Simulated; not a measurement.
# MgTlSe: a trial structure relaxed, part 2 of 3

Where does this trial cell of MgTlSe go when cell and atoms are let free?

DFT PBE, scalar-relativistic, plane waves, PAW. Earlier steps stand in the parts before.

### 3 Coarse relaxation

input.yaml

```yaml
crystal:
  lattice:
    - [4.03358198, 0.0, 0.0]
    - [0.0, 4.03358198, 0.0]
    - [0.0, 0.0, 4.25420216]
  atoms:
    - { symbol: Mg, position: [0.0, 0.0, 0.0] }
    - { symbol: Tl, position: [0.5, 0.5, 0.5] }
    - { symbol: Se, position: [0.5, 0.5, 0.0] }
basis:
  ecutwfc: 420
kpoints:
  mp_grid: { grid: [4, 4, 4] }
hamiltonian:
  xc: pbe
scf:
  occupations: { method: gaussian, width: 0.1 }
  lower_state_search: "off"
output:
  forces: true
  stress: true
  eigenvalues: true
relax:
  adjacent_minimum: "off"
  f_tol: 0.04
  max_steps: 70
  cell: { stress_tol: 0.4 }
```

Command:

```bash
$ dft run input.yaml --threads 1 --pin off --max-ram 2048MiB --backend cpu --events-out ev --progress --plain --runs-dir out
```

Output:

```text
Warning: RAYON_NUM_THREADS=1 ignored (pool sized by the plan → 1); use --threads N
Engine: dft, aarch64-unknown-linux-gnu
Pseudopotentials: kind: paw
Pseudopotential: Mg, paw, valence charge 10, recommended cutoff 420 eV (normal), Mg.paw
Pseudopotential: Tl, paw, valence charge 13, recommended cutoff 420 eV (normal), Tl.paw
Pseudopotential: Se, paw, valence charge 16, recommended cutoff 420 eV (normal), Se.paw
Functional definition: PBE
  parameter kappa = 0.804
  parameter beta = 0.06672455060314922
  exchange = pbe_x(kappa = kappa, mu = beta*pi^2/3)
  correlation = pbe_c(beta = beta)
Crystal: 3 atoms, lattice volume = 69.215 Å³
Basis set: ecut = 420 eV, 1367 PW (Γ), exchange–correlation on 54×54×60 points (8 copies of the dense FFT grid, shifted against one another)
Bands: 24, of which v1, the nominal top of the filled ones, is band 20 counted from 1 (19 counted from 0)
Symmetry: 16 space group operations
Space group: P4/mmm (ITA 123), of the structure as read, at distance tolerance 4.1e-5 Å
k-points: 18 of 64
Non-local potential: Mg, projectors of the file, l = 0: 3, l = 1: 2, l = 2: 1
Non-local potential: Tl, projectors of the file, l = 0: 2, l = 1: 2, l = 2: 2, l = 3: 1
Non-local potential: Se, projectors of the file, l = 0: 2, l = 1: 2, l = 2: 3, l = 3: 1
PAW form: soft (Blöchl's): semilocal exchange-correlation on the pseudo side does not see the compensation charge
PAW one-centre angular grid: Mg, 110 points (default); XC on 64 Gauss nodes
PAW one-centre angular grid: Tl, 590 points (default); XC on 64 Gauss nodes
PAW one-centre angular grid: Se, 590 points (default); XC on 64 Gauss nodes
Initial density: superposition of atomic densities (neutral atoms: chi_scale 0, normalization atom), corrected by the library's trained network
Initial wavefunctions: pseudopotential atomic-orbital guess
Functional: x = pbe(κ = 0.804, μ = 0.2195149727645171), c = pbe(β = 0.06672455060314922)
SCF iter   1: F=—  HF=-18831.693128 eV  |F-HF|=—  |Δ(HF+E_count)|=         —  Δρ=1.22e-2  dr2=2.95e-1  ethr=1.77e-3  ⟨swp⟩=6.5  Hψ=2224  notcnv=0
preconditioner: auto → Kerker (q_TF=auto, 2.480 Å⁻¹)  [metal: Δε(μ)=0.033 eV  Ē_g=12.831 eV  σ=0.100 eV  W_gap=0.18  n_scr=18 (ndim 8)  ℏωp=20.5 eV  f_vac=0.000  D(μ)=2.62/eV (n_scr^D=18)]
SCF iter   2: F=—  HF=-18831.637624 eV  |F-HF|=—  |Δ(HF+E_count)|=   5.55e-2  Δρ=7.49e-3  dr2=1.19e-1  ethr=7.56e-4  ⟨swp⟩=2.0  Hψ=639  notcnv=0  defer=2
SCF iter   3: F=—  HF=-18831.606059 eV  |F-HF|=—  |Δ(HF+E_count)|=   3.16e-2  Δρ=2.39e-3  dr2=1.09e-2  ethr=3.05e-4  ⟨swp⟩=2.6  Hψ=745  notcnv=0  defer=2
SCF iter   4: F=—  HF=-18831.602195 eV  |F-HF|=—  |Δ(HF+E_count)|=   3.86e-3  Δρ=1.49e-3  dr2=3.07e-3  ethr=2.79e-5  ⟨swp⟩=2.0  Hψ=820  notcnv=0  defer=2
SCF iter   5: F=—  HF=-18831.601395 eV  |F-HF|=—  |Δ(HF+E_count)|=   8.00e-4  Δρ=3.84e-4  dr2=2.63e-4  ethr=7.88e-6  ⟨swp⟩=2.2  Hψ=540  notcnv=0  defer=2
SCF iter   6: F=—  HF=-18831.601332 eV  |F-HF|=—  |Δ(HF+E_count)|=   6.25e-5  Δρ=1.28e-4  dr2=1.45e-5  ethr=6.74e-7  ⟨swp⟩=2.1  Hψ=521  notcnv=0  defer=3
SCF iter   7: F=—  HF=-18831.601407 eV  |F-HF|=—  |Δ(HF+E_count)|=   7.47e-5  Δρ=3.50e-5  dr2=9.66e-7  ethr=3.71e-8  ⟨swp⟩=2.0  Hψ=786  notcnv=0  defer=4
SCF iter   8: F=—  HF=-18831.601407 eV  |F-HF|=—  |Δ(HF+E_count)|=   1.33e-7  Δρ=1.34e-5  dr2=1.23e-7  ethr=2.48e-9  ⟨swp⟩=2.0  Hψ=783  notcnv=0  defer=4
SCF iter   9: F=-18831.601407 eV  HF=-18831.601407 eV  |F-HF|=5.97e-10  |Δ(HF+E_count)|=   4.91e-8  Δρ=3.72e-6  dr2=1.51e-8  ethr=2.56e-10  ⟨swp⟩=7.1  Hψ=1894  notcnv=0
SCF 1 converged in 9 iterations: F = -18831.601407 eV  dr2 = 1.51e-8
relax step   1: F+E_penalty+E_count = -18831.60140702 eV  Δ(F+E_penalty+E_count) = +0.000e0 eV  max|allowed force component| = 1.375e-28 eV/Å  Δτ_max = 0.0000 Å  P = +37.141 GPa  Ω = 69.215 Å³  (9 SCF iters, dr2 threshold 1.00e-7 eV, accepted)
Crystal: 3 atoms, lattice volume = 72.792 Å³
Basis set: ecut = 420 eV, 1439 PW (Γ), exchange–correlation on 54×54×60 points (8 copies of the dense FFT grid, shifted against one another)
Initial density: handed on by an earlier stage of this run
Initial wavefunctions: those handed on with the density
iter 1 solved again at ethr=7.41e-4 eV; its pass at ethr=3.10e-3 eV (dr2=2.89e-1 eV) is discarded
SCF iter   1: F=—  HF=-18833.608411 eV  |F-HF|=—  |Δ(HF+E_count)|=         —  Δρ=1.18e-2  dr2=2.88e-1  ethr=7.41e-4  ⟨swp⟩=1.0  Hψ=2377  notcnv=0
preconditioner: auto → Kerker (q_TF=auto, 2.459 Å⁻¹)  [metal: Δε(μ)=0.067 eV  Ē_g=12.717 eV  σ=0.100 eV  W_gap=0.36  n_scr=18 (ndim 8)  ℏωp=19.9 eV  f_vac=0.000  D(μ)=2.19/eV (n_scr^D=18)]
SCF iter   2: F=—  HF=-18833.549739 eV  |F-HF|=—  |Δ(HF+E_count)|=   5.87e-2  Δρ=7.04e-3  dr2=1.08e-1  ethr=7.38e-4  ⟨swp⟩=2.0  Hψ=502  notcnv=0
SCF iter   3: F=—  HF=-18833.525040 eV  |F-HF|=—  |Δ(HF+E_count)|=   2.47e-2  Δρ=2.57e-3  dr2=6.66e-3  ethr=2.78e-4  ⟨swp⟩=2.4  Hψ=738  notcnv=0
SCF iter   4: F=—  HF=-18833.522863 eV  |F-HF|=—  |Δ(HF+E_count)|=   2.18e-3  Δρ=9.25e-4  dr2=1.25e-3  ethr=1.71e-5  ⟨swp⟩=2.1  Hψ=780  notcnv=0
SCF iter   5: F=—  HF=-18833.522584 eV  |F-HF|=—  |Δ(HF+E_count)|=   2.80e-4  Δρ=4.96e-4  dr2=5.84e-4  ethr=3.20e-6  ⟨swp⟩=2.0  Hψ=752  notcnv=0
SCF iter   6: F=—  HF=-18833.522456 eV  |F-HF|=—  |Δ(HF+E_count)|=   1.28e-4  Δρ=2.03e-4  dr2=8.85e-5  ethr=1.50e-6  ⟨swp⟩=2.0  Hψ=489  notcnv=0
SCF iter   7: F=—  HF=-18833.522538 eV  |F-HF|=—  |Δ(HF+E_count)|=   8.20e-5  Δρ=5.41e-5  dr2=5.25e-6  ethr=2.27e-7  ⟨swp⟩=2.0  Hψ=764  notcnv=0
SCF iter   8: F=—  HF=-18833.522537 eV  |F-HF|=—  |Δ(HF+E_count)|=   9.60e-7  Δρ=2.49e-5  dr2=9.82e-7  ethr=1.35e-8  ⟨swp⟩=2.9  Hψ=786  notcnv=0
SCF iter   9: F=-18833.522537 eV  HF=-18833.522537 eV  |F-HF|=2.98e-9  |Δ(HF+E_count)|=   1.48e-7  Δρ=5.17e-6  dr2=2.37e-8  ethr=7.69e-10  ⟨swp⟩=6.6  Hψ=1978  notcnv=0
SCF 2 converged in 9 iterations: F = -18833.522537 eV  dr2 = 2.37e-8
relax step   2: F+E_penalty+E_count = -18833.52253672 eV  Δ(F+E_penalty+E_count) = -1.921e0 eV  max|allowed force component| = 1.265e-29 eV/Å  Δτ_max = 0.0000 Å  P = +26.859 GPa  Ω = 72.792 Å³  energy of the carried Pulay correction = -1.329e-3 eV  (9 SCF iters, dr2 threshold 3.00e-7 eV, accepted)
Crystal: 3 atoms, lattice volume = 75.639 Å³
Basis set: ecut = 420 eV, 1487 PW (Γ), exchange–correlation on 54×54×60 points (8 copies of the dense FFT grid, shifted against one another)
iter 1 solved again at ethr=2.04e-4 eV; its pass at ethr=3.10e-3 eV (dr2=7.96e-2 eV) is discarded
SCF iter   1: F=—  HF=-18835.110266 eV  |F-HF|=—  |Δ(HF+E_count)|=         —  Δρ=6.17e-3  dr2=7.93e-2  ethr=2.04e-4  ⟨swp⟩=1.5  Hψ=2595  notcnv=0
preconditioner: auto → Resta (q_TF=auto, 2.443 Å⁻¹)  ε∞=3.6  [insulator: Δε(μ)=0.125 eV  Ē_g=12.203 eV  σ=0.100 eV  W_gap=0.58  n_scr=18 (ndim 8)  ℏωp=19.6 eV  f_vac=0.000  D(μ)=2.25/eV (n_scr^D=18)  ε∞_Penn≈3.6]
SCF iter   2: F=—  HF=-18835.087403 eV  |F-HF|=—  |Δ(HF+E_count)|=   2.29e-2  Δρ=3.24e-3  dr2=1.79e-2  ethr=2.03e-4  ⟨swp⟩=2.3  Hψ=588  notcnv=0
SCF iter   3: F=—  HF=-18835.081908 eV  |F-HF|=—  |Δ(HF+E_count)|=   5.50e-3  Δρ=6.48e-4  dr2=5.47e-4  ethr=4.60e-5  ⟨swp⟩=2.0  Hψ=621  notcnv=0
SCF iter   4: F=—  HF=-18835.081800 eV  |F-HF|=—  |Δ(HF+E_count)|=   1.08e-4  Δρ=1.81e-4  dr2=5.51e-5  ethr=1.40e-6  ⟨swp⟩=2.2  Hψ=671  notcnv=0
SCF iter   5: F=—  HF=-18835.081907 eV  |F-HF|=—  |Δ(HF+E_count)|=   1.06e-4  Δρ=6.04e-5  dr2=4.14e-6  ethr=1.41e-7  ⟨swp⟩=2.0  Hψ=769  notcnv=0
SCF iter   6: F=—  HF=-18835.081903 eV  |F-HF|=—  |Δ(HF+E_count)|=   4.08e-6  Δρ=2.53e-5  dr2=4.82e-7  ethr=1.06e-8  ⟨swp⟩=2.0  Hψ=763  notcnv=0
SCF iter   7: F=-18835.081903 eV  HF=-18835.081903 eV  |F-HF|=7.91e-9  |Δ(HF+E_count)|=   7.70e-8  Δρ=5.01e-6  dr2=2.28e-8  ethr=7.69e-10  ⟨swp⟩=6.1  Hψ=2006  notcnv=0
SCF 3 converged in 7 iterations: F = -18835.081903 eV  dr2 = 2.28e-8
relax step   3: F+E_penalty+E_count = -18835.08190269 eV  Δ(F+E_penalty+E_count) = -1.559e0 eV  max|allowed force component| = 4.421e-30 eV/Å  Δτ_max = 0.0000 Å  P = +19.037 GPa  Ω = 75.639 Å³  energy of the carried Pulay correction = -2.445e-3 eV  (7 SCF iters, dr2 threshold 3.00e-7 eV, accepted)
[... from here on, the SCF cycles and remarks between the steps are left out ...]
relax step   4: F+E_penalty+E_count = -18836.21542096 eV  Δ(F+E_penalty+E_count) = -1.134e0 eV  max|allowed force component| = 1.686e-29 eV/Å  Δτ_max = 0.0000 Å  P = +12.010 GPa  Ω = 78.003 Å³  energy of the carried Pulay correction = -3.429e-3 eV  (6 SCF iters, dr2 threshold 3.00e-7 eV, accepted)
relax step   5: F+E_penalty+E_count = -18836.97246237 eV  Δ(F+E_penalty+E_count) = -7.570e-1 eV  max|allowed force component| = 1.696e-29 eV/Å  Δτ_max = 0.0000 Å  P = +6.741 GPa  Ω = 79.771 Å³  energy of the carried Pulay correction = -4.275e-3 eV  (6 SCF iters, dr2 threshold 3.00e-7 eV, accepted)
relax step   6: F+E_penalty+E_count = -18837.42998375 eV  Δ(F+E_penalty+E_count) = -4.575e-1 eV  max|allowed force component| = 6.732e-29 eV/Å  Δτ_max = 0.0000 Å  P = +3.654 GPa  Ω = 80.396 Å³  energy of the carried Pulay correction = -4.852e-3 eV  (7 SCF iters, dr2 threshold 3.00e-7 eV, accepted)
relax step   7: F+E_penalty+E_count = -18837.71385018 eV  Δ(F+E_penalty+E_count) = -2.839e-1 eV  max|allowed force component| = 1.053e-29 eV/Å  Δτ_max = 0.0000 Å  P = +2.629 GPa  Ω = 79.942 Å³  energy of the carried Pulay correction = -5.187e-3 eV  (7 SCF iters, dr2 threshold 3.00e-7 eV, accepted)
relax step   8: F+E_penalty+E_count = -18837.91478323 eV  Δ(F+E_penalty+E_count) = -2.009e-1 eV  max|allowed force component| = 6.274e-30 eV/Å  Δτ_max = 0.0000 Å  P = +1.253 GPa  Ω = 80.998 Å³  energy of the carried Pulay correction = -5.888e-3 eV  (7 SCF iters, dr2 threshold 3.00e-7 eV, accepted)
relax step   9: F+E_penalty+E_count = -18838.01353609 eV  Δ(F+E_penalty+E_count) = -9.875e-2 eV  max|allowed force component| = 4.146e-30 eV/Å  Δτ_max = 0.0000 Å  P = +0.452 GPa  Ω = 79.470 Å³  energy of the carried Pulay correction = -5.988e-3 eV  (8 SCF iters, dr2 threshold 3.00e-7 eV, accepted)
relax step  10: F+E_penalty+E_count = -18838.01500346 eV  Δ(F+E_penalty+E_count) = -1.467e-3 eV  max|allowed force component| = 4.339e-30 eV/Å  Δτ_max = 0.0000 Å  P = -0.118 GPa  Ω = 80.436 Å³  energy of the carried Pulay correction = -6.205e-3 eV  (6 SCF iters, dr2 threshold 3.00e-7 eV, accepted)
relax step  11: F+E_penalty+E_count = -18838.36483753 eV  Δ(F+E_penalty+E_count) = -3.498e-1 eV  max|allowed force component| = 6.407e-30 eV/Å  Δτ_max = 0.0000 Å  P = +4.278 GPa  Ω = 80.436 Å³  stress off target by 1.19e1 GPa  SCF on the basis re-selected at this cell (its energy is not comparable with the rows above)  (9 SCF iters)
relax step  12: F+E_penalty+E_count = -18838.53433718 eV  Δ(F+E_penalty+E_count) = -1.695e-1 eV  max|allowed force component| = 1.485e-29 eV/Å  Δτ_max = 0.0000 Å  P = +2.691 GPa  Ω = 83.351 Å³  energy of the carried Pulay correction = -3.694e-4 eV  (6 SCF iters, dr2 threshold 3.00e-7 eV, accepted)
relax step  13: F+E_penalty+E_count = -18838.63567616 eV  Δ(F+E_penalty+E_count) = -1.013e-1 eV  max|allowed force component| = 2.055e-30 eV/Å  Δτ_max = 0.0000 Å  P = +1.401 GPa  Ω = 86.325 Å³  energy of the carried Pulay correction = -7.246e-4 eV  (6 SCF iters, dr2 threshold 3.00e-7 eV, accepted)
relax step  14: F+E_penalty+E_count = -18838.68469154 eV  Δ(F+E_penalty+E_count) = -4.902e-2 eV  max|allowed force component| = 6.810e-29 eV/Å  Δτ_max = 0.0000 Å  P = +0.545 GPa  Ω = 89.119 Å³  energy of the carried Pulay correction = -1.041e-3 eV  (5 SCF iters, dr2 threshold 3.00e-7 eV, accepted)
relax step  15: F+E_penalty+E_count = -18838.69663509 eV  Δ(F+E_penalty+E_count) = -1.194e-2 eV  max|allowed force component| = 1.637e-29 eV/Å  Δτ_max = 0.0000 Å  P = -0.014 GPa  Ω = 91.597 Å³  energy of the carried Pulay correction = -1.307e-3 eV  (5 SCF iters, dr2 threshold 3.00e-7 eV, accepted)
Basis set: ecut = 420 eV, 1783 PW (Γ), exchange–correlation on 50×50×90 points (8 copies of the dense FFT grid, shifted against one another)
iter 1 solved again at ethr=2.24e-7 eV; its pass at ethr=3.10e-3 eV (dr2=8.75e-5 eV) is discarded
SCF iter   1: F=—  HF=-18838.690898 eV  |F-HF|=—  |Δ(HF+E_count)|=         —  Δρ=7.25e-4  dr2=1.44e-5  ethr=2.24e-7  ⟨swp⟩=3.0  Hψ=2956  notcnv=0
preconditioner: auto → LDOS  [insulator: Δε(μ)=0.208 eV  Ē_g=11.375 eV  σ=0.100 eV  W_gap=0.77  n_scr=16 (ndim 8)  ℏωp=17.8 eV  f_vac=0.020  D(μ)=0.71/eV (n_scr^D=2)  ε∞_Penn≈3.4  β→1.0]
SCF iter   2: F=—  HF=-18838.698768 eV  |F-HF|=—  |Δ(HF+E_count)|=   7.87e-3  Δρ=5.17e-5  dr2=5.47e-6  ethr=3.68e-8  ⟨swp⟩=2.0  Hψ=770  notcnv=0
SCF iter   3: F=—  HF=-18838.698749 eV  |F-HF|=—  |Δ(HF+E_count)|=   1.92e-5  Δρ=3.14e-5  dr2=7.69e-7  ethr=1.40e-8  ⟨swp⟩=2.0  Hψ=768  notcnv=0
SCF iter   4: F=—  HF=-18838.698758 eV  |F-HF|=—  |Δ(HF+E_count)|=   8.86e-6  Δρ=9.64e-6  dr2=1.43e-7  ethr=1.97e-9  ⟨swp⟩=2.0  Hψ=770  notcnv=0
SCF iter   5: F=—  HF=-18838.698758 eV  |F-HF|=—  |Δ(HF+E_count)|=   3.69e-7  Δρ=4.37e-6  dr2=2.64e-8  ethr=3.66e-10  ⟨swp⟩=2.0  Hψ=770  notcnv=0
SCF iter   6: F=-18838.698758 eV  HF=-18838.698758 eV  |F-HF|=6.00e-10  |Δ(HF+E_count)|=   1.31e-8  Δρ=8.53e-7  dr2=8.43e-10  ethr=4.92e-12  ⟨swp⟩=3.0  Hψ=1965  notcnv=0
SCF 16 converged in 6 iterations: F = -18838.698758 eV  dr2 = 8.43e-10
relax step  16: F+E_penalty+E_count = -18838.69875823 eV  Δ(F+E_penalty+E_count) = -2.123e-3 eV  max|allowed force component| = 1.683e-29 eV/Å  Δτ_max = 0.0000 Å  P = +0.022 GPa  Ω = 91.597 Å³  stress off target by 1.81e-1 GPa  SCF on the basis re-selected at this cell (its energy is not comparable with the rows above)  (6 SCF iters)
basis re-selected at this cell: Δ(F+E_penalty+E_count) = -2.123e-3 eV, ΔP = +0.036 GPa vs the last step (what re-selecting the basis moved, of the pressure what is left beyond the Pulay correction that the steps carried, after the strain that the cell walked since its last selection, with what the two solves' SCF thresholds leave and, on support functions, any second-order correction that the steps lacked; it is no measure of the basis error at this ecutwfc). The dense FFT grid was sized anew with the basis: this SCF ran on 25×25×45 points, the steps before it on 25×25×40, so part of this shift can come from that change (see relax.cell in the input reference). This SCF's stress stands 1.81e-1 GPa from its target on what of the cell is left free (relax.cell.stress_tol is 4.00e-1 GPa) and its largest allowed force component is 1.68e-29 eV/Å (relax.f_tol is 4.00e-2 eV/Å): within both
SCF converged after 6 iterations
Free energy (F): -18838.698758 eV
Harris-Foulkes:  -18838.698758 eV  (|F-HF|=6.00e-10)
Internal energy: -18838.695190 eV  (E = F + TS)
E sigma→0 (E₀):  -18838.696974 eV
Entropy (-TS):   -0.003568 eV (-1.189 meV/atom)
Fermi energy:    6.960255 eV
--- Per-component energies (eV) ---
  E_band       = -808.844294
  E_kinetic    = 527.518303
  E_local      = -5894.622571  (includes V_loc(G=0)·N_el)
  E_nonlocal   = -183.650600
  E_hartree    = 2549.985460
  E_xc         = -363.938082
  E_vxc        = -277.561630  (∫ρ·V_xc dr)
  E_paw        = -12367.009696  (= ΣΔE_a)
  E_vpaw       = -80.498739  (= ΣTr[D̂ρ^β])
  E_aug_tail   = -0.000562  (compensation charges beyond the density's cutoff)
  E_ewald      = -3106.977442
  E_smearing   = -0.003568  (= −TS)
  E_closure    = 0.000000  (closes the sum)
  Σ components = -18838.698758   (vs F -18838.698758, Δ=0.00e0)
--- Forces (eV/Å), atoms counted from 1 ---
  atom   1  Mg    -0.00000000    -0.00000000     0.00000000
  atom   2  Tl     0.00000000    -0.00000000     0.00000000
  atom   3  Se     0.00000000     0.00000000     0.00000000
  max |Σ_I F_I| component: 2.56e-29 eV/Å
--- Stress (GPa, compression-positive) ---
       -0.057766       0.000000      -0.000000
        0.000000      -0.057766      -0.000000
       -0.000000      -0.000000       0.180917
  P = ⅓ Tr σ = 0.0218 GPa (0.218 kbar)
--- Band table (eV; the first three rows and the last of 18) ---
  k-point 0: bands = ["-70.2386", "-41.0666", "-41.0596", "-41.0586", "-41.0552", "-41.0552", "-37.0536", "-36.9640", "-36.9640", "-7.2398", "-5.0587", "-4.9235", "-4.8152", "-4.8152", "-4.7439", "-0.3720", "2.2741", "4.3794", "4.3794", "7.6014", "9.3699", "10.4422", "12.0420", "12.0420"]
  k-point 1: bands = ["-70.2386", "-41.0666", "-41.0596", "-41.0586", "-41.0552", "-41.0552", "-37.0536", "-36.9640", "-36.9640", "-7.2194", "-5.0587", "-4.9480", "-4.8155", "-4.8155", "-4.7439", "-0.6468", "3.0387", "4.3911", "4.3911", "7.0750", "8.9720", "10.4475", "11.7580", "11.7938"]
  k-point 2: bands = ["-70.2386", "-41.0666", "-41.0596", "-41.0586", "-41.0552", "-41.0552", "-37.0536", "-36.9640", "-36.9640", "-7.1984", "-5.0587", "-4.9735", "-4.8159", "-4.8159", "-4.7439", "-0.8557", "4.0740", "4.4028", "4.4028", "6.0788", "8.7446", "10.4529", "11.3734", "11.5926"]
  k-point 17: bands = ["-70.2384", "-41.0670", "-41.0582", "-41.0580", "-41.0554", "-41.0554", "-37.0532", "-36.9670", "-36.9670", "-6.1064", "-4.9538", "-4.9108", "-4.9108", "-4.8186", "-4.6348", "1.7667", "1.7667", "1.9620", "5.6388", "6.6422", "6.8070", "6.8070", "9.6207", "10.0198"]
--- Relaxed structure (14 steps of the walk, 14 accepted, 2 SCFs on fresh bases) ---
  F+E_penalty+E_count = -18838.69875823 eV   max|allowed force component| = 1.683e-29 eV/Å   (the final SCF, on the basis selected at the relaxed cell)
  cell:  # Å, volume = 91.5972 Å³
    - [3.6928970931205174, -7.575569854169453e-36, 7.188302485678765e-33]
    - [1.979071431902659e-33, 3.6928970931205174, -3.518020732277717e-34]
    - [5.1369308790323925e-33, -3.7104418535161754e-34, 6.716575486096163]
  atoms:
    - { symbol: Mg, position: [8.38519473614741e-35, -3.943705881376632e-35, -7.113480405679222e-36] }
    - { symbol: Tl, position: [0.49999999999999994, 0.49999999999999994, 0.49999999999999994] }
    - { symbol: Se, position: [0.49999999999999994, 0.49999999999999994, 1.419032765874564e-36] }
```

Run time: 35 s. Hardware: 1 thread of Arm Neoverse V2, shared host; peak memory 0.36 GiB.

Step by step:

```csv
step,E - E(step 1) (eV/cell),largest force component (eV/Å),pressure (GPa),volume (Å³)
1,0.0000,0.0000,37.14,69.21
2,-1.9211,0.0000,26.86,72.79
3,-3.4805,0.0000,19.04,75.64
4,-4.6140,0.0000,12.01,78.00
5,-5.3711,0.0000,6.74,79.77
6,-5.8286,0.0000,3.65,80.40
7,-6.1124,0.0000,2.63,79.94
8,-6.3134,0.0000,1.25,81.00
9,-6.4121,0.0000,0.45,79.47
10,-6.4136,0.0000,-0.12,80.44
11,-6.7634,0.0000,4.28,80.44
12,-6.9329,0.0000,2.69,83.35
13,-7.0343,0.0000,1.40,86.32
14,-7.0833,0.0000,0.54,89.12
15,-7.0952,0.0000,-0.01,91.60
16,-7.0974,0.0000,0.02,91.60
```

Step 1 is the start. Steps 11, 16 each repeat the geometry before them on a plane-wave basis chosen anew, so the energy can jump there without any move.

|  | before | after | change |
| --- | --- | --- | --- |
| a (Å) | 4.034 | 3.693 | -8.4 % |
| b (Å) | 4.034 | 3.693 | -8.4 % |
| c (Å) | 4.254 | 6.717 | +57.9 % |
| volume (Å³/atom) | 23.07 | 30.53 | +32.3 % |
| shortest distance (Å) | 2.127 | 2.611 | +22.8 % |
| space group (0.01 Å) | P4/mmm | P4/mmm | same |

Forces and stress were held to the start's 16 operations: a distortion of lower symmetry was not tested.

(Part 2 of 3 ends here.)
